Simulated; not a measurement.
# AlClF2: a trial structure relaxed, part 2 of 3

Where does this trial cell of AlClF2 go when cell and atoms are let free?

DFT PBE, scalar-relativistic, plane waves, PAW. Earlier steps stand in the parts before.

### 4 A loose first relaxation

The input, input.yaml:

```yaml
crystal:
  lattice:
    - [4.26312633, 0.0, 0.0]
    - [-2.13156317, 3.6919757, 0.0]
    - [0.0, 0.0, 8.24941636]
  atoms:
    - { symbol: Al, position: [0.0, 0.0, 0.75] }
    - { symbol: Al, position: [0.0, 0.0, 0.25] }
    - { symbol: Cl, position: [0.66666667, 0.33333333, 0.25] }
    - { symbol: Cl, position: [0.33333333, 0.66666667, 0.75] }
    - { symbol: F, position: [0.66666667, 0.33333333, 0.9157446] }
    - { symbol: F, position: [0.33333333, 0.66666667, 0.4157446] }
    - { symbol: F, position: [0.66666667, 0.33333333, 0.5842554] }
    - { symbol: F, position: [0.33333333, 0.66666667, 0.0842554] }
basis:
  ecutwfc: 420
kpoints:
  mp_grid: { grid: [6, 6, 2] }
hamiltonian:
  xc: pbe
scf:
  occupations: { method: gaussian, width: 0.1 }
  lower_state_search: "off"
output:
  forces: true
  stress: true
  eigenvalues: true
relax:
  adjacent_minimum: "off"
  f_tol: 0.04
  max_steps: 70
  cell: { stress_tol: 0.4 }
```

Command:

```console
$ dft run input.yaml --threads 1 --pin off --max-ram 2560MiB --backend cpu --events-out ev --progress --plain --runs-dir out
```

Standard output:

```text
Warning: RAYON_NUM_THREADS=1 ignored (pool sized by the plan → 1); use --threads N
Engine: dft, aarch64-unknown-linux-gnu
Pseudopotentials: kind: paw
Pseudopotential: Al, paw, valence charge 3, recommended cutoff 420 eV (normal), Al.paw
Pseudopotential: Cl, paw, valence charge 7, recommended cutoff 420 eV (normal), Cl.paw
Pseudopotential: F, paw, valence charge 7, recommended cutoff 420 eV (normal), F.paw
Functional definition: PBE
  parameter kappa = 0.804
  parameter beta = 0.06672455060314922
  exchange = pbe_x(kappa = kappa, mu = beta*pi^2/3)
  correlation = pbe_c(beta = beta)
Crystal: 8 atoms, lattice volume = 129.841 Å³
Basis set: ecut = 420 eV, 2565 PW (Γ), exchange–correlation on 60×60×120 points (8 copies of the dense FFT grid, shifted against one another)
Bands: 32, of which v1, the nominal top of the filled ones, is band 24 counted from 1 (23 counted from 0)
Symmetry: 24 space group operations
Space group: P63/mmc (ITA 194), of the structure as read, at distance tolerance 5.1e-5 Å
k-points: 14 of 72
Non-local potential: Al, projectors of the file, l = 0: 2, l = 1: 2, l = 2: 1
Non-local potential: Cl, projectors of the file, l = 0: 2, l = 1: 2, l = 2: 2
Non-local potential: F, projectors of the file, l = 0: 2, l = 1: 2, l = 2: 1
PAW form: soft (Blöchl's): semilocal exchange-correlation on the pseudo side does not see the compensation charge
PAW one-centre angular grid: Al, 110 points (default); XC on 64 Gauss nodes
PAW one-centre angular grid: Cl, 110 points (default); XC on 64 Gauss nodes
PAW one-centre angular grid: F, 110 points (default); XC on 64 Gauss nodes
Initial density: superposition of atomic densities (neutral atoms: chi_scale 0, normalization atom), corrected by the library's trained network
Initial wavefunctions: pseudopotential atomic-orbital guess
Functional: x = pbe(κ = 0.804, μ = 0.2195149727645171), c = pbe(β = 0.06672455060314922)
SCF iter   1: F=—  HF=-6464.215903 eV  |F-HF|=—  |Δ(HF+E_count)|=         —  Δρ=5.79e-3  dr2=8.67e-2  ethr=1.77e-3  ⟨swp⟩=7.0  Hψ=2165  notcnv=0  defer=4
preconditioner: auto → Kerker (q_TF=auto, 2.311 Å⁻¹)  [metal: Δε(μ)=0.046 eV  Ē_g=11.060 eV  σ=0.100 eV  W_gap=0.25  n_scr=36 (ndim 8)  ℏωp=22.6 eV  f_vac=0.010  D(μ)=2.30/eV (n_scr^D=10)]
SCF iter   2: F=—  HF=-6464.202584 eV  |F-HF|=—  |Δ(HF+E_count)|=   1.33e-2  Δρ=3.52e-3  dr2=3.62e-2  ethr=1.81e-4  ⟨swp⟩=1.0  Hψ=560  notcnv=0  defer=6
SCF iter   3: F=—  HF=-6464.194145 eV  |F-HF|=—  |Δ(HF+E_count)|=   8.44e-3  Δρ=9.07e-4  dr2=2.11e-3  ethr=7.54e-5  ⟨swp⟩=2.7  Hψ=674  notcnv=0  defer=6
SCF iter   4: F=—  HF=-6464.194172 eV  |F-HF|=—  |Δ(HF+E_count)|=   2.74e-5  Δρ=3.37e-4  dr2=1.77e-4  ethr=4.40e-6  ⟨swp⟩=2.0  Hψ=642  notcnv=0  defer=6
SCF iter   5: F=—  HF=-6464.194314 eV  |F-HF|=—  |Δ(HF+E_count)|=   1.41e-4  Δρ=1.46e-4  dr2=4.65e-5  ethr=3.69e-7  ⟨swp⟩=2.5  Hψ=681  notcnv=0  defer=6
SCF iter   6: F=—  HF=-6464.194097 eV  |F-HF|=—  |Δ(HF+E_count)|=   2.17e-4  Δρ=5.19e-5  dr2=4.38e-6  ethr=9.69e-8  ⟨swp⟩=2.0  Hψ=654  notcnv=0  defer=6
SCF iter   7: F=—  HF=-6464.194100 eV  |F-HF|=—  |Δ(HF+E_count)|=   3.14e-6  Δρ=1.20e-5  dr2=3.13e-7  ethr=9.13e-9  ⟨swp⟩=2.0  Hψ=615  notcnv=0  defer=6
SCF iter   8: F=-6464.194100 eV  HF=-6464.194100 eV  |F-HF|=4.53e-9  |Δ(HF+E_count)|=   2.71e-8  Δρ=3.00e-6  dr2=2.14e-8  ethr=2.08e-10  ⟨swp⟩=9.3  Hψ=1967  notcnv=0
SCF 1 converged in 8 iterations: F = -6464.194100 eV  dr2 = 2.14e-8
relax step   1: F+E_penalty+E_count = -6464.19409986 eV  Δ(F+E_penalty+E_count) = +0.000e0 eV  max|allowed force component| = 1.034e0 eV/Å  Δτ_max = 0.0000 Å  P = -11.951 GPa  Ω = 129.841 Å³  (8 SCF iters, dr2 threshold 1.00e-7 eV, accepted)
Crystal: 8 atoms, lattice volume = 119.410 Å³
Basis set: ecut = 420 eV, 2369 PW (Γ), exchange–correlation on 60×60×120 points (8 copies of the dense FFT grid, shifted against one another)
Initial density: handed on by an earlier stage of this run
Initial wavefunctions: those handed on with the density
iter 1 solved again at ethr=2.22e-4 eV; its pass at ethr=3.10e-3 eV (dr2=1.06e-1 eV) is discarded
SCF iter   1: F=—  HF=-6466.001739 eV  |F-HF|=—  |Δ(HF+E_count)|=         —  Δρ=1.27e-2  dr2=1.07e-1  ethr=2.22e-4  ⟨swp⟩=1.6  Hψ=2619  notcnv=0
preconditioner: auto → LDOS  [insulator: Δε(μ)=0.558 eV  Ē_g=12.083 eV  σ=0.100 eV  W_gap=0.70  n_scr=36 (ndim 8)  ℏωp=23.5 eV  f_vac=0.027  D(μ)=0.63/eV (n_scr^D=2)  ε∞_Penn≈4.8  β→1.0]
SCF iter   2: F=—  HF=-6466.011301 eV  |F-HF|=—  |Δ(HF+E_count)|=   9.56e-3  Δρ=1.05e-2  dr2=1.15e-1  ethr=2.22e-4  ⟨swp⟩=2.0  Hψ=896  notcnv=0
SCF iter   3: F=—  HF=-6465.979362 eV  |F-HF|=—  |Δ(HF+E_count)|=   3.19e-2  Δρ=3.80e-3  dr2=1.41e-2  ethr=2.22e-4  ⟨swp⟩=2.0  Hψ=831  notcnv=0  defer=1
SCF iter   4: F=—  HF=-6465.976470 eV  |F-HF|=—  |Δ(HF+E_count)|=   2.89e-3  Δρ=6.83e-4  dr2=4.38e-4  ethr=2.93e-5  ⟨swp⟩=2.0  Hψ=657  notcnv=0  defer=1
SCF iter   5: F=—  HF=-6465.976445 eV  |F-HF|=—  |Δ(HF+E_count)|=   2.44e-5  Δρ=1.48e-4  dr2=8.13e-6  ethr=9.12e-7  ⟨swp⟩=2.2  Hψ=717  notcnv=0  defer=1
SCF iter   6: F=-6465.976452 eV  HF=-6465.976451 eV  |F-HF|=2.23e-7  |Δ(HF+E_count)|=   6.39e-6  Δρ=2.05e-5  dr2=1.37e-7  ethr=1.67e-9  ⟨swp⟩=7.9  Hψ=2138  notcnv=0
SCF 2 converged in 6 iterations: F = -6465.976452 eV  dr2 = 1.37e-7
relax step   2: F+E_penalty+E_count = -6465.97645171 eV  Δ(F+E_penalty+E_count) = -1.782e0 eV  max|allowed force component| = 3.088e-1 eV/Å  Δτ_max = 0.1254 Å  P = -7.432 GPa  Ω = 119.410 Å³  energy of the carried Pulay correction = +2.615e-2 eV  (6 SCF iters, dr2 threshold 8.00e-7 eV, accepted)
Crystal: 8 atoms, lattice volume = 110.162 Å³
Basis set: ecut = 420 eV, 2153 PW (Γ), exchange–correlation on 60×60×120 points (8 copies of the dense FFT grid, shifted against one another)
iter 1 solved again at ethr=1.81e-4 eV; its pass at ethr=3.10e-3 eV (dr2=8.67e-2 eV) is discarded
SCF iter   1: F=—  HF=-6466.757988 eV  |F-HF|=—  |Δ(HF+E_count)|=         —  Δρ=9.02e-3  dr2=8.79e-2  ethr=1.81e-4  ⟨swp⟩=1.4  Hψ=2639  notcnv=0
preconditioner: auto → Resta (q_TF=auto, 2.376 Å⁻¹)  ε∞=4.6  [insulator: Δε(μ)=0.977 eV  Ē_g=12.980 eV  σ=0.100 eV  W_gap=1.00  n_scr=24 (ndim 8)  ℏωp=24.5 eV  f_vac=0.039  D(μ)=0.00/eV (n_scr^D=0)  ε∞_Penn≈4.6]
SCF iter   2: F=—  HF=-6466.733681 eV  |F-HF|=—  |Δ(HF+E_count)|=   2.43e-2  Δρ=4.51e-3  dr2=2.18e-2  ethr=1.81e-4  ⟨swp⟩=2.0  Hψ=680  notcnv=0
SCF iter   3: F=—  HF=-6466.727105 eV  |F-HF|=—  |Δ(HF+E_count)|=   6.58e-3  Δρ=7.04e-4  dr2=6.11e-4  ethr=4.54e-5  ⟨swp⟩=2.6  Hψ=683  notcnv=0
SCF iter   4: F=—  HF=-6466.727295 eV  |F-HF|=—  |Δ(HF+E_count)|=   1.90e-4  Δρ=2.02e-4  dr2=3.89e-5  ethr=1.27e-6  ⟨swp⟩=2.6  Hψ=812  notcnv=0
SCF iter   5: F=—  HF=-6466.727321 eV  |F-HF|=—  |Δ(HF+E_count)|=   2.60e-5  Δρ=2.25e-4  dr2=3.83e-5  ethr=8.11e-8  ⟨swp⟩=2.4  Hψ=775  notcnv=0
SCF iter   6: F=—  HF=-6466.727314 eV  |F-HF|=—  |Δ(HF+E_count)|=   6.91e-6  Δρ=3.88e-5  dr2=1.43e-6  ethr=7.98e-8  ⟨swp⟩=2.0  Hψ=635  notcnv=0
SCF iter   7: F=-6466.727316 eV  HF=-6466.727315 eV  |F-HF|=1.48e-7  |Δ(HF+E_count)|=   1.14e-6  Δρ=6.68e-6  dr2=6.45e-8  ethr=1.67e-9  ⟨swp⟩=6.3  Hψ=1862  notcnv=0
SCF 3 converged in 7 iterations: F = -6466.727316 eV  dr2 = 6.45e-8
relax step   3: F+E_penalty+E_count = -6466.72731556 eV  Δ(F+E_penalty+E_count) = -7.509e-1 eV  max|allowed force component| = 2.398e-1 eV/Å  Δτ_max = 0.0161 Å  P = +0.845 GPa  Ω = 110.162 Å³  energy of the carried Pulay correction = +5.125e-2 eV  (7 SCF iters, dr2 threshold 8.00e-7 eV, accepted)
[... from here on, the SCF cycles and remarks between the steps are left out ...]
relax step   4: F+E_penalty+E_count = -6466.86220326 eV  Δ(F+E_penalty+E_count) = -1.349e-1 eV  max|allowed force component| = 2.944e-2 eV/Å  Δτ_max = 0.0632 Å  P = +0.604 GPa  Ω = 114.431 Å³  energy of the carried Pulay correction = +3.943e-2 eV  (6 SCF iters, dr2 threshold 8.00e-7 eV, accepted)
relax step   5: F+E_penalty+E_count = -6466.87418648 eV  Δ(F+E_penalty+E_count) = -1.198e-2 eV  max|allowed force component| = 3.304e-2 eV/Å  Δτ_max = 0.0361 Å  P = -0.449 GPa  Ω = 118.511 Å³  energy of the carried Pulay correction = +2.851e-2 eV  (6 SCF iters, dr2 threshold 8.00e-7 eV, accepted)
relax step   6: F+E_penalty+E_count = -6466.87852518 eV  Δ(F+E_penalty+E_count) = -4.339e-3 eV  max|allowed force component| = 3.134e-2 eV/Å  Δτ_max = 0.0008 Å  P = +0.212 GPa  Ω = 117.442 Å³  energy of the carried Pulay correction = +3.134e-2 eV  (5 SCF iters, dr2 threshold 8.00e-7 eV, accepted)
relax step   7: F+E_penalty+E_count = -6466.94348719 eV  Δ(F+E_penalty+E_count) = -6.496e-2 eV  max|allowed force component| = 4.575e-2 eV/Å  Δτ_max = 0.0000 Å  P = +0.862 GPa  Ω = 117.442 Å³  stress off target by 2.45e0 GPa  SCF on the basis re-selected at this cell (its energy is not comparable with the rows above)  (6 SCF iters)
relax step   8: F+E_penalty+E_count = -6466.96659382 eV  Δ(F+E_penalty+E_count) = -2.311e-2 eV  max|allowed force component| = 2.381e-4 eV/Å  Δτ_max = 0.0199 Å  P = +0.412 GPa  Ω = 120.214 Å³  energy of the carried Pulay correction = -7.865e-3 eV  (6 SCF iters, dr2 threshold 8.00e-7 eV, accepted)
relax step   9: F+E_penalty+E_count = -6466.96628745 eV  Δ(F+E_penalty+E_count) = +3.064e-4 eV  max|allowed force component| = 2.044e-2 eV/Å  Δτ_max = 0.0347 Å  P = -0.105 GPa  Ω = 124.068 Å³  energy of the carried Pulay correction = -1.848e-2 eV  (6 SCF iters, dr2 threshold 8.00e-7 eV, accepted)
relax step  10: F+E_penalty+E_count = -6467.00450969 eV  Δ(F+E_penalty+E_count) = -3.822e-2 eV  max|allowed force component| = 2.123e-2 eV/Å  Δτ_max = 0.0000 Å  P = +0.434 GPa  Ω = 124.068 Å³  stress off target by 9.46e-1 GPa  SCF on the basis re-selected at this cell (its energy is not comparable with the rows above)  (6 SCF iters)
relax step  11: F+E_penalty+E_count = -6467.00667675 eV  Δ(F+E_penalty+E_count) = -2.167e-3 eV  max|allowed force component| = 2.687e-3 eV/Å  Δτ_max = 0.0169 Å  P = +0.251 GPa  Ω = 126.354 Å³  energy of the carried Pulay correction = -6.761e-3 eV  (6 SCF iters, dr2 threshold 8.00e-7 eV, accepted)
relax step  12: F+E_penalty+E_count = -6467.00086901 eV  Δ(F+E_penalty+E_count) = +5.808e-3 eV  max|allowed force component| = 2.650e-3 eV/Å  Δτ_max = 0.0189 Å  P = +0.007 GPa  Ω = 128.872 Å³  energy of the carried Pulay correction = -1.543e-2 eV  (6 SCF iters, dr2 threshold 4.37e-7 eV, accepted)
iter 1 solved again at ethr=2.32e-6 eV; its pass at ethr=3.10e-3 eV (dr2=1.11e-3 eV) is discarded
SCF iter   1: F=—  HF=-6467.021162 eV  |F-HF|=—  |Δ(HF+E_count)|=         —  Δρ=5.13e-4  dr2=5.03e-5  ethr=2.32e-6  ⟨swp⟩=3.2  Hψ=3262  notcnv=0
preconditioner: auto → Resta (q_TF=auto, 2.314 Å⁻¹)  ε∞=4.0  [insulator: Δε(μ)=1.756 eV  Ē_g=13.065 eV  σ=0.100 eV  W_gap=1.00  n_scr=36 (ndim 8)  ℏωp=22.7 eV  f_vac=0.169  D(μ)=0.00/eV (n_scr^D=0)  ε∞_Penn≈4.0]
SCF iter   2: F=—  HF=-6467.021037 eV  |F-HF|=—  |Δ(HF+E_count)|=   1.25e-4  Δρ=2.30e-4  dr2=1.88e-5  ethr=1.05e-7  ⟨swp⟩=2.0  Hψ=784  notcnv=0
SCF iter   3: F=—  HF=-6467.021093 eV  |F-HF|=—  |Δ(HF+E_count)|=   5.57e-5  Δρ=1.18e-4  dr2=2.40e-6  ethr=3.91e-8  ⟨swp⟩=2.1  Hψ=615  notcnv=0
SCF iter   4: F=—  HF=-6467.021100 eV  |F-HF|=—  |Δ(HF+E_count)|=   7.44e-6  Δρ=4.43e-6  dr2=1.54e-8  ethr=5.00e-9  ⟨swp⟩=2.0  Hψ=784  notcnv=0
SCF iter   5: F=-6467.021100 eV  HF=-6467.021100 eV  |F-HF|=4.39e-9  |Δ(HF+E_count)|=   3.46e-8  Δρ=1.14e-6  dr2=2.11e-9  ethr=1.07e-11  ⟨swp⟩=7.0  Hψ=1976  notcnv=0
SCF 13 converged in 5 iterations: F = -6467.021100 eV  dr2 = 2.11e-9
relax step  13: F+E_penalty+E_count = -6467.02110023 eV  Δ(F+E_penalty+E_count) = -2.023e-2 eV  max|allowed force component| = 2.892e-3 eV/Å  Δτ_max = 0.0000 Å  P = +0.127 GPa  Ω = 128.872 Å³  stress off target by 3.39e-1 GPa  SCF on the basis re-selected at this cell (its energy is not comparable with the rows above)  (5 SCF iters)
basis re-selected at this cell: Δ(F+E_penalty+E_count) = -2.023e-2 eV, ΔP = +0.121 GPa vs the last step (what re-selecting the basis moved, of the pressure what is left beyond the Pulay correction that the steps carried, after the strain that the cell walked since its last selection, with what the two solves' SCF thresholds leave and, on support functions, any second-order correction that the steps lacked; it is no measure of the basis error at this ecutwfc). This SCF's stress stands 3.39e-1 GPa from its target on what of the cell is left free (relax.cell.stress_tol is 4.00e-1 GPa) and its largest allowed force component is 2.89e-3 eV/Å (relax.f_tol is 4.00e-2 eV/Å): within both
SCF converged after 5 iterations
Free energy (F): -6467.021100 eV
Harris-Foulkes:  -6467.021100 eV  (|F-HF|=4.39e-9)
Internal energy: -6467.021100 eV  (E = F + TS)
E sigma→0 (E₀):  -6467.021100 eV
Fermi energy:    2.919388 eV
--- Per-component energies (eV) ---
  E_band       = -214.189386
  E_kinetic    = 1195.578170
  E_local      = -3399.797437  (includes V_loc(G=0)·N_el)
  E_nonlocal   = 367.024520
  E_hartree    = 1298.114267
  E_xc         = -612.943575
  E_vxc        = -711.524655  (∫ρ·V_xc dr)
  E_paw        = -3052.050745  (= ΣΔE_a)
  E_vpaw       = -261.707061  (= ΣTr[D̂ρ^β])
  E_aug_tail   = 0.008330  (compensation charges beyond the density's cutoff)
  E_ewald      = -2262.954629
  E_smearing   = -0.000000  (= −TS)
  E_closure    = -0.000000  (closes the sum)
  Σ components = -6467.021100   (vs F -6467.021100, Δ=0.00e0)
--- Forces (eV/Å), atoms counted from 1 ---
  atom   1  Al    -0.00000000    -0.00000000    -0.00000000
  atom   2  Al     0.00000000     0.00000000     0.00000000
  atom   3  Cl     0.00000000     0.00000000     0.00000000
  atom   4  Cl    -0.00000000    -0.00000000    -0.00000000
  atom   5  F      0.00000000     0.00000000    -0.00289153
  atom   6  F     -0.00000000    -0.00000000    -0.00289153
  atom   7  F      0.00000000     0.00000000     0.00289153
  atom   8  F     -0.00000000    -0.00000000     0.00289153
  max |Σ_I F_I| component: 2.31e-17 eV/Å
--- Stress (GPa, compression-positive) ---
        0.021907       0.000000      -0.000000
        0.000000       0.021907       0.000000
       -0.000000       0.000000       0.338516
  P = ⅓ Tr σ = 0.1274 GPa (1.274 kbar)
--- Band table (eV; the first three rows and the last of 14) ---
  k-point 0: bands = ["-18.3260", "-18.2674", "-17.7517", "-17.6867", "-13.7679", "-13.7613", "-2.6857", "-2.6857", "-2.6726", "-2.6726", "-1.1737", "-1.1299", "-0.2307", "0.1519", "0.2992", "0.2992", "0.3362", "0.3362", "0.6752", "0.6752", "0.7536", "0.7536", "1.2732", "1.9385", "3.7915", "4.2594", "8.2606", "8.8286", "8.8286", "8.8779", "8.8779", "9.3860"]
  k-point 1: bands = ["-18.2984", "-18.2984", "-17.7175", "-17.7175", "-13.7646", "-13.7646", "-2.6792", "-2.6792", "-2.6792", "-2.6792", "-1.1561", "-1.1561", "-0.0593", "-0.0593", "0.3155", "0.3155", "0.3155", "0.3155", "0.7163", "0.7163", "0.7163", "0.7163", "1.6098", "1.6098", "4.0392", "4.0392", "8.6705", "8.6705", "8.8531", "8.8531", "8.8531", "8.8531"]
  k-point 2: bands = ["-18.2612", "-18.2081", "-17.7351", "-17.6778", "-13.7918", "-13.7833", "-3.4059", "-3.3961", "-2.9624", "-2.9435", "-1.4306", "-1.3939", "-0.1284", "0.0798", "0.3762", "0.6111", "0.6315", "0.6633", "0.6862", "0.7162", "0.9140", "0.9611", "1.4525", "1.9211", "4.7736", "5.0127", "7.8007", "8.6469", "8.7228", "9.0273", "9.2837", "9.3311"]
  k-point 13: bands = ["-18.0084", "-18.0084", "-17.6614", "-17.6614", "-13.8520", "-13.8520", "-5.2655", "-5.2655", "-3.6377", "-3.6377", "-1.8610", "-1.8610", "-0.0338", "-0.0338", "0.4219", "0.4219", "0.9108", "0.9108", "1.5426", "1.5426", "1.6018", "1.6018", "2.0344", "2.0344", "6.2301", "6.2301", "7.9783", "7.9783", "10.7627", "10.7627", "11.7254", "11.7254"]
--- Relaxed structure (10 steps of the walk, 10 accepted, 3 SCFs on fresh bases) ---
  F+E_penalty+E_count = -6467.02110023 eV   max|allowed force component| = 2.892e-3 eV/Å   (the final SCF, on the basis selected at the relaxed cell)
  cell:  # Å, volume = 128.8718 Å³
    - [3.8213292164050587, 2.58759101061587e-9, -7.033543523752593e-27]
    - [-1.910664610443449, 3.3093681763366685, -8.995462628406202e-18]
    - [-3.3467428653953667e-33, -2.0099622158473286e-17, 10.190569244458088]
  atoms:
    - { symbol: Al, position: [-3.851859888774472e-34, 7.703719777548943e-34, 0.75] }
    - { symbol: Al, position: [6.7407548053553255e-34, 0.0, 0.24999999999999994] }
    - { symbol: Cl, position: [0.6666666666666665, 0.33333333333333326, 0.24999999999999994] }
    - { symbol: Cl, position: [0.33333333333333315, 0.6666666666666664, 0.75] }
    - { symbol: F, position: [0.6666666666666665, 0.33333333333333326, 0.875704356739264] }
    - { symbol: F, position: [0.33333333333333315, 0.6666666666666664, 0.3757043567392638] }
    - { symbol: F, position: [0.6666666666666665, 0.33333333333333326, 0.6242956432607358] }
    - { symbol: F, position: [0.33333333333333315, 0.6666666666666664, 0.1242956432607361] }
```

It took 39 s on 1 thread of Arm Neoverse V2, shared host; peak memory 0.4 GiB.

Step by step:

| step | E - E(step 1) (eV/cell) | largest force component (eV/Å) | pressure (GPa) | volume (Å³) |
| --- | --- | --- | --- | --- |
| 1 | 0.0000 | 1.0344 | -11.95 | 129.84 |
| 2 | -1.7824 | 0.3088 | -7.43 | 119.41 |
| 3 | -2.5332 | 0.2398 | 0.84 | 110.16 |
| 4 | -2.6681 | 0.0294 | 0.60 | 114.43 |
| 5 | -2.6801 | 0.0330 | -0.45 | 118.51 |
| 6 | -2.6844 | 0.0313 | 0.21 | 117.44 |
| 7 | -2.7494 | 0.0457 | 0.86 | 117.44 |
| 8 | -2.7725 | 0.0002 | 0.41 | 120.21 |
| 9 | -2.7722 | 0.0204 | -0.11 | 124.07 |
| 10 | -2.8104 | 0.0212 | 0.43 | 124.07 |
| 11 | -2.8126 | 0.0027 | 0.25 | 126.35 |
| 12 | -2.8068 | 0.0027 | 0.01 | 128.87 |
| 13 | -2.8270 | 0.0029 | 0.13 | 128.87 |

Step 1 is the start. Steps 7, 10, 13 each repeat the geometry before them on a plane-wave basis chosen anew, so the energy can jump there without any move. The walk judges its steps with a correction for the finite basis (Pulay term) that this column leaves out, so accepted steps can climb here and lower ones be refused.

|  | before | after | change |
| --- | --- | --- | --- |
| a (Å) | 4.263 | 3.821 | -10.4 % |
| b (Å) | 4.263 | 3.821 | -10.4 % |
| c (Å) | 8.249 | 10.191 | +23.5 % |
| volume (Å³/atom) | 16.23 | 16.11 | -0.7 % |
| shortest distance (Å) | 2.461 | 2.206 | -10.4 % |
| space group (0.01 Å) | P6_3/mmc | P6_3/mmc | same |

The run keeps the 24 symmetry operations of the start, so it could not have lowered the symmetry.

(Continued in part 3 of 3.)
